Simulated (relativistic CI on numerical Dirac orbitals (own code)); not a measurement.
**Cm XLIV (Cm⁴³⁺): levels and lines**

Aim: the low levels of Cm⁴³⁺, their labels and the strongest lines; runs with one setting changed show what the result hangs on.

Program: relativistic CI on numerical Dirac orbitals (own code) version 3. Level of theory: Dirac-Coulomb-Breit CI, KLI orbitals optimised for each configuration, model QED (radiative potential, 1s self-energy scaled to tabulated hydrogen-like ionisation energies). These are calculated values, not measurements, unless marked.

## Step 1: Starting point

| Item | Value |
| --- | --- |
| ion | Cm⁴³⁺ (Cm XLIV) |
| nuclear charge | 96 |
| electrons | 53 |
| isotope | A = 247 |
| first configuration typed | [Kr] 4d10 4f7 |

Outer shells as boxes (Hund's rule):

first configuration typed
```
[Kr] core
4d [↑↓][↑↓][↑↓][↑↓][↑↓]
4f [↑ ][↑ ][↑ ][↑ ][↑ ][↑ ][↑ ]
```

## Step 2: CI with the chosen configurations

Input settings:

```ini
atom Cm  Z=96  charge=43  electrons=53
nucleus A=247  rms_radius_fm=5.8153
hamiltonian dirac-coulomb  breit=on  qed=on  c_scale=1
orbitals kli  potential=per-configuration
slater_scale 1
correlation none
mixing on
configurations
  [Kr] 4d10 4f7
  [Kr] 4d9 4f8
  [Kr] 4d10 4f6 5s
  [Ar] 3d10 4s2 4p5 4d10 4f8
  [Kr] 4d10 4f6 5p
  [Kr] 4d10 4f5 5s2
  [Ar] 3d10 4s 4p6 4d10 4f8
  [Kr] 4d10 4f6 6s
  [Ar] 3d10 4p6 4d10 4f9
  [Ar] 3d10 4p6 4d10 4f7 5s2
end
```

Main fields of the result record, rounded:

```text
status: converged
levels [i, E_cm, J2, conf, term, w_term, jj, w_jj, g, tau_s, A_per_gI_MHz, B_per_Q_MHz]:
  - [0, 0, 7, "4s2 4p6 4d10 4f7", "6P*", 0.2262, "4f7/2", 0.7582, 1.428, "-", 5322, 9165]
  - [1, 84631.63, 7, "4s2 4p6 4d10 4f7", "8S*", 0.2763, "4f5/2^5 4f7/2^2", 0.5904, 1.28, 2.941e-05, 5093, 7322]
  - [2, 136944.99, 5, "4s2 4p6 4d10 4f7", "4D*", 0.2008, "4f5/2^5 4f7/2^2", 0.8976, 1.293, 1.401e-05, 7538, 1.079e+04]
  - [3, 139232.77, 9, "4s2 4p6 4d10 4f7", "4H*", 0.2327, "4f5/2^5 4f7/2^2", 0.9513, 1.126, 3.242e-05, 7443, 1.321e+04]
  - [4, 152178.67, 17, "4s2 4p6 4d10 4f7", "4K*", 0.3134, "4f5/2^5 4f7/2^2", 0.9197, 1.106, "-", 8984, 2035]
  - [5, 162068.65, 7, "4s2 4p6 4d10 4f7", "4H*", 0.1492, "4f5/2^5 4f7/2^2", 0.7085, 1.163, 5.078e-05, 7289, 6915]
  - [6, 168093.89, 11, "4s2 4p6 4d10 4f7", "4H*", 0.18, "4f5/2^5 4f7/2^2", 0.8692, 1.087, 0.002028, 8640, 6379]
  - [7, 172843.77, 3, "4s2 4p6 4d10 4f7", "6P*", 0.27, "4f5/2^5 4f7/2^2", 0.7159, 1.794, 0.0007384, -722.7, -1626]
  - [8, 174614.95, 13, "4s2 4p6 4d10 4f7", "4H*", 0.2071, "4f5/2^5 4f7/2^2", 0.8801, 1.085, 0.2008, 9089, -1492]
  - [9, 186296.88, 9, "4s2 4p6 4d10 4f7", "6F*", 0.1412, "4f5/2^5 4f7/2^2", 0.8541, 1.135, 0.0001671, 8059, 6015]
  - [10, 191806.96, 15, "4s2 4p6 4d10 4f7", "6I*", 0.239, "4f5/2^5 4f7/2^2", 0.7591, 1.126, 0.0009612, 8546, 9687]
  - [11, 210506.25, 7, "4s2 4p6 4d10 4f7", "4D*", 0.2216, "4f5/2^4 4f7/2^3", 0.4872, 1.263, 1.229e-05, 4854, 3860]
  - [12, 211131.37, 5, "4s2 4p6 4d10 4f7", "4D*", 0.1806, "4f5/2^5 4f7/2^2", 0.7237, 1.097, 5.768e-05, 9197, 4668]
  - [13, 212549.45, 11, "4s2 4p6 4d10 4f7", "6G*", 0.2122, "4f5/2^5 4f7/2^2", 0.823, 1.165, 0.0006714, 7809, 8588]
  - [14, 228206.8, 13, "4s2 4p6 4d10 4f7", "4H*", 0.2032, "4f5/2^5 4f7/2^2", 0.8261, 1.136, 0.0008699, 8482, 3567]
  - [15, 236390.61, 3, "4s2 4p6 4d10 4f7", "4D*", 0.3071, "4f5/2^5 4f7/2^2", 0.6656, 0.8426, 0.000139, 1.327e+04, 3587]
  - [16, 236467.48, 7, "4s2 4p6 4d10 4f7", "4G*", 0.2009, "4f5/2^5 4f7/2^2", 0.7644, 1.059, 0.0001038, 9480, -4534]
  - [17, 245272.66, 9, "4s2 4p6 4d10 4f7", "6D*", 0.2642, "4f5/2^4 4f7/2^3", 0.8566, 1.193, 1.901e-05, 6607, 2951]
  - [18, 255062.47, 1, "4s2 4p6 4d10 4f7", "4D*", 0.5694, "4f5/2^5 4f7/2^2", 0.6908, 0.3675, 0.00464, 2.15e+04, "-"]
  - [19, 255713.05, 17, "4s2 4p6 4d10 4f7", "6I*", 0.3557, "4f5/2^4 4f7/2^3", 0.8864, 1.065, 2.539e-05, 9012, 1212]
  - [20, 261483.52, 5, "4s2 4p6 4d10 4f7", "6P*", 0.3755, "4f5/2^4 4f7/2^3", 0.7437, 1.319, 9.101e-06, 5356, 5146]
  - [21, 262812.26, 9, "4s2 4p6 4d10 4f7", "2G*", 0.2092, "4f5/2^5 4f7/2^2", 0.7126, 1.04, 0.0001573, 1.019e+04, -1.674e+04]
  - [22, 263496.73, 11, "4s2 4p6 4d10 4f7", "6I*", 0.3779, "4f5/2^4 4f7/2^3", 0.8368, 1.113, 2.558e-05, 7849, 3091]
  - [23, 268103.61, 7, "4s2 4p6 4d10 4f7", "6D*", 0.2672, "4f5/2^4 4f7/2^3", 0.7546, 1.089, 1.532e-05, 8413, 2481]
  - [24, 273379.76, 13, "4s2 4p6 4d10 4f7", "6I*", 0.4226, "4f5/2^4 4f7/2^3", 0.7606, 1.105, 3.689e-05, 8176, 2100]
  - "... 375 more rows left out ..."
lines, the strongest and those to the lowest levels [upper, lower, type, S_au, A_per_s, branching]:
  - [1, 0, "M1", 16.64, 3.401e+04, 1]
  - [2, 0, "M1", 6.171, 7.125e+04, 0.9983]
  - [3, 0, "M1", 3.851, 2.803e+04, 0.909]
  - [3, 1, "M1", 6.392, 2807, 0.091]
  - [5, 0, "M1", 0.04786, 686.9, 0.03488]
  - [5, 1, "M1", 12, 1.88e+04, 0.9544]
  - [7, 2, "M1", 4.337, 1353, 0.9991]
  - [9, 0, "M1", 0.2647, 4617, 0.7713]
  - [11, 0, "M1", 0.2393, 7527, 0.09252]
  - [11, 1, "M1", 10.52, 7.072e+04, 0.8693]
  - [12, 0, "M1", 0.07122, 3013, 0.1738]
  - [12, 1, "M1", 0.8086, 7359, 0.4244]
  - [12, 2, "M1", 3.522, 6464, 0.3728]
  - [15, 2, "M1", 0.8913, 5911, 0.8215]
  - [16, 1, "M1", 0.4168, 4919, 0.5108]
  - [17, 0, "M1", 0.06003, 2389, 0.04542]
  - [17, 1, "M1", 1.489, 1.665e+04, 0.3165]
  - [20, 0, "M1", 0.07488, 6018, 0.05477]
  - [20, 1, "M1", 2.099, 5.219e+04, 0.475]
  - [20, 2, "M1", 4.874, 4.232e+04, 0.3852]
  - [21, 1, "M1", 0.09117, 1391, 0.2188]
  - [23, 2, "M1", 0.3961, 3013, 0.04616]
  - [26, 2, "M1", 3.254, 6.511e+04, 0.7929]
  - [30, 0, "M1", 0.01058, 1189, 0.08348]
  - [30, 1, "M1", 0.0186, 749.1, 0.05261]
  - [30, 2, "M1", 0.1121, 1890, 0.1327]
  - [32, 1, "M1", 0.1187, 3091, 0.07289]
  - [398, 1, "E1", 0.0179, 9.396e+10, 0.5714]
n_levels_all: 8893
total_energy [Ha]: -30149.416342
configurations [conf, odd, states, E_av_cm, breit_Ha, qed_Ha, corr_Ha]:
  - ["4s2 4p6 4d10 4f7", 1, 3432, 527414, 43.3, 31.16, "-"]
  - ["4s2 4p6 4d9 4f8", 0, 30030, 3.63057e+06, 43.24, 31.16, "-"]
  - ["4s2 4p6 4d10 4f6 5s", 0, 6006, 3.46296e+06, 43.34, 31.21, "-"]
  - ["4s2 4p5 4d10 4f8", 1, 18018, 7.10347e+06, 43.14, 31.13, "-"]
  - ["4s2 4p6 4d10 4f6 5p", 1, 18018, 4.76345e+06, 43.35, 31.17, "-"]
  - ["4s2 4p6 4d10 4f5 5s2", 1, 2002, 6.52499e+06, 43.39, 31.27, "-"]
  - ["4s 4p6 4d10 4f8", 0, 6006, 1.03117e+07, 43.16, 31.02, "-"]
  - ["4s2 4p6 4d10 4f6 6s", 0, 6006, 8.66795e+06, 43.31, 31.19, "-"]
  - ["4p6 4d10 4f9", 1, 2002, 2.01264e+07, 43.03, 30.89, "-"]
  - ["4p6 4d10 4f7 5s2", 1, 3432, 2.61427e+07, 43.11, 31, "-"]
radial 4s2 4p6 4d10 4f7 [Ha, bohr]: {"<r^-3>(4f)": 105.52, "<r^1>(4f)": 0.29282, "<r^2>(4f)": 0.097718, "<r^4>(4f)": 0.015281, "<r^6>(4f)": 0.0035095, "F2(4f,4f)": 1.646, "F4(4f,4f)": 1.077, "F6(4f,4f)": 0.78891, "zeta(4f)": 0.18056}
radial 4s2 4p6 4d9 4f8 [Ha, bohr]: {"<r^-3>(4d)": 465.54, "<r^1>(4d)": 0.31261, "<r^2>(4d)": 0.11195, "<r^4>(4d)": 0.01855, "zeta(4d)": 0.89758, "<r^-3>(4f)": 105.25, "<r^1>(4f)": 0.29317, "<r^2>(4f)": 0.097962, "<r^4>(4f)": 0.015361, "<r^6>(4f)": 0.0035376, "F2(4f,4f)": 1.6437, "F4(4f,4f)": 1.0753, "F6(4f,4f)": 0.78766, "F2(4d,4f)": 1.4656, "F4(4d,4f)": 0.95164, "G1(4d,4f)": 1.5021, "G3(4d,4f)": 1.0349, "G5(4d,4f)": 0.75999, "zeta(4f)": 0.17937}
ionisation_energy [eV]: 2090.68
```

Run time: 16 s. Hardware: 1 thread, shared host.

The same levels in spectroscopic notation (° marks odd parity):

```tsv
level	energy (cm⁻¹)	LS purity (%)	jj purity (%)	radiative lifetime (s)
4f7 [4f7/2] J=7/2°	0.0	23	76	-
4f7 [4f5/2^5 4f7/2^2] J=7/2°	84632	28	59	2.9e-05
4f7 [4f5/2^5 4f7/2^2] J=5/2°	136945	20	90	1.4e-05
4f7 [4f5/2^5 4f7/2^2] J=9/2°	139233	23	95	3.2e-05
4f7 [4f5/2^5 4f7/2^2] J=17/2°	152179	31	92	-
4f7 [4f5/2^5 4f7/2^2] J=7/2° (ii)	162069	15	71	5.1e-05
4f7 [4f5/2^5 4f7/2^2] J=11/2°	168094	18	87	0.002
4f7 [4f5/2^5 4f7/2^2] J=3/2°	172844	27	72	0.00074
4f7 [4f5/2^5 4f7/2^2] J=13/2°	174615	21	88	0.2
4f7 [4f5/2^5 4f7/2^2] J=9/2° (ii)	186297	14	85	0.00017
4f7 [4f5/2^5 4f7/2^2] J=15/2°	191807	24	76	0.00096
4f7 [4f5/2^4 4f7/2^3] J=7/2°	210506	22	49	1.2e-05
4f7 [4f5/2^5 4f7/2^2] J=5/2° (ii)	211131	18	72	5.8e-05
4f7 [4f5/2^5 4f7/2^2] J=11/2° (ii)	212549	21	82	0.00067
```

Where the configurations lie:

```tsv
configuration	levels among the lowest 60	parity	lowest (cm⁻¹)	highest (cm⁻¹)
4f7	60	odd	0.0	351686
```

The strongest allowed lines among the lowest 400 of 8893 levels, ranked by gA:

```tsv
upper	lower	wavelength (nm)	A (1/s)
4d9 4f8 [4d5/2^5 4f5/2^5 4f7/2^3] J=9/2 (v)	4f7 [4f5/2^5 4f7/2^2] J=7/2°	3.380	9.4e+10
4d9 4f8 [4d5/2^5 4f7/2^2] J=9/2	4f7 [4f7/2] J=7/2°	3.464	9.26e+10
4d9 4f8 [4d5/2^5 4f5/2^5 4f7/2^3] J=11/2 (v)	4f7 [4f5/2^5 4f7/2^2] J=9/2°	3.467	4.79e+10
4d9 4f8 [4d5/2^5 4f5/2^5 4f7/2^3] J=9/2 (ii)	4f7 [4f5/2^5 4f7/2^2] J=7/2°	3.439	5.55e+10
4d9 4f8 [4d5/2^5 4f5/2^5 4f7/2^3] J=15/2 (vi)	4f7 [4f5/2^5 4f7/2^2] J=13/2°	3.497	2.93e+10
4d9 4f8 [4d5/2^5 4f5/2^5 4f7/2^3] J=19/2 (iii)	4f7 [4f5/2^5 4f7/2^2] J=17/2°	3.472	2.28e+10
4d9 4f8 [4d5/2^5 4f5/2^5 4f7/2^3] J=11/2 (vi)	4f7 [4f5/2^5 4f7/2^2] J=9/2°	3.458	3.42e+10
4d9 4f8 [4d5/2^5 4f5/2^5 4f7/2^3] J=9/2	4f7 [4f5/2^5 4f7/2^2] J=7/2°	3.469	4.11e+10
4d9 4f8 [4d5/2^5 4f5/2^5 4f7/2^3] J=11/2 (iii)	4f7 [4f5/2^5 4f7/2^2] J=9/2°	3.499	3.36e+10
4d9 4f8 [4d5/2^5 4f5/2^5 4f7/2^3] J=19/2 (ii)	4f7 [4f5/2^5 4f7/2^2] J=17/2°	3.494	1.98e+10
```

(Continued in part 2 of 2.)
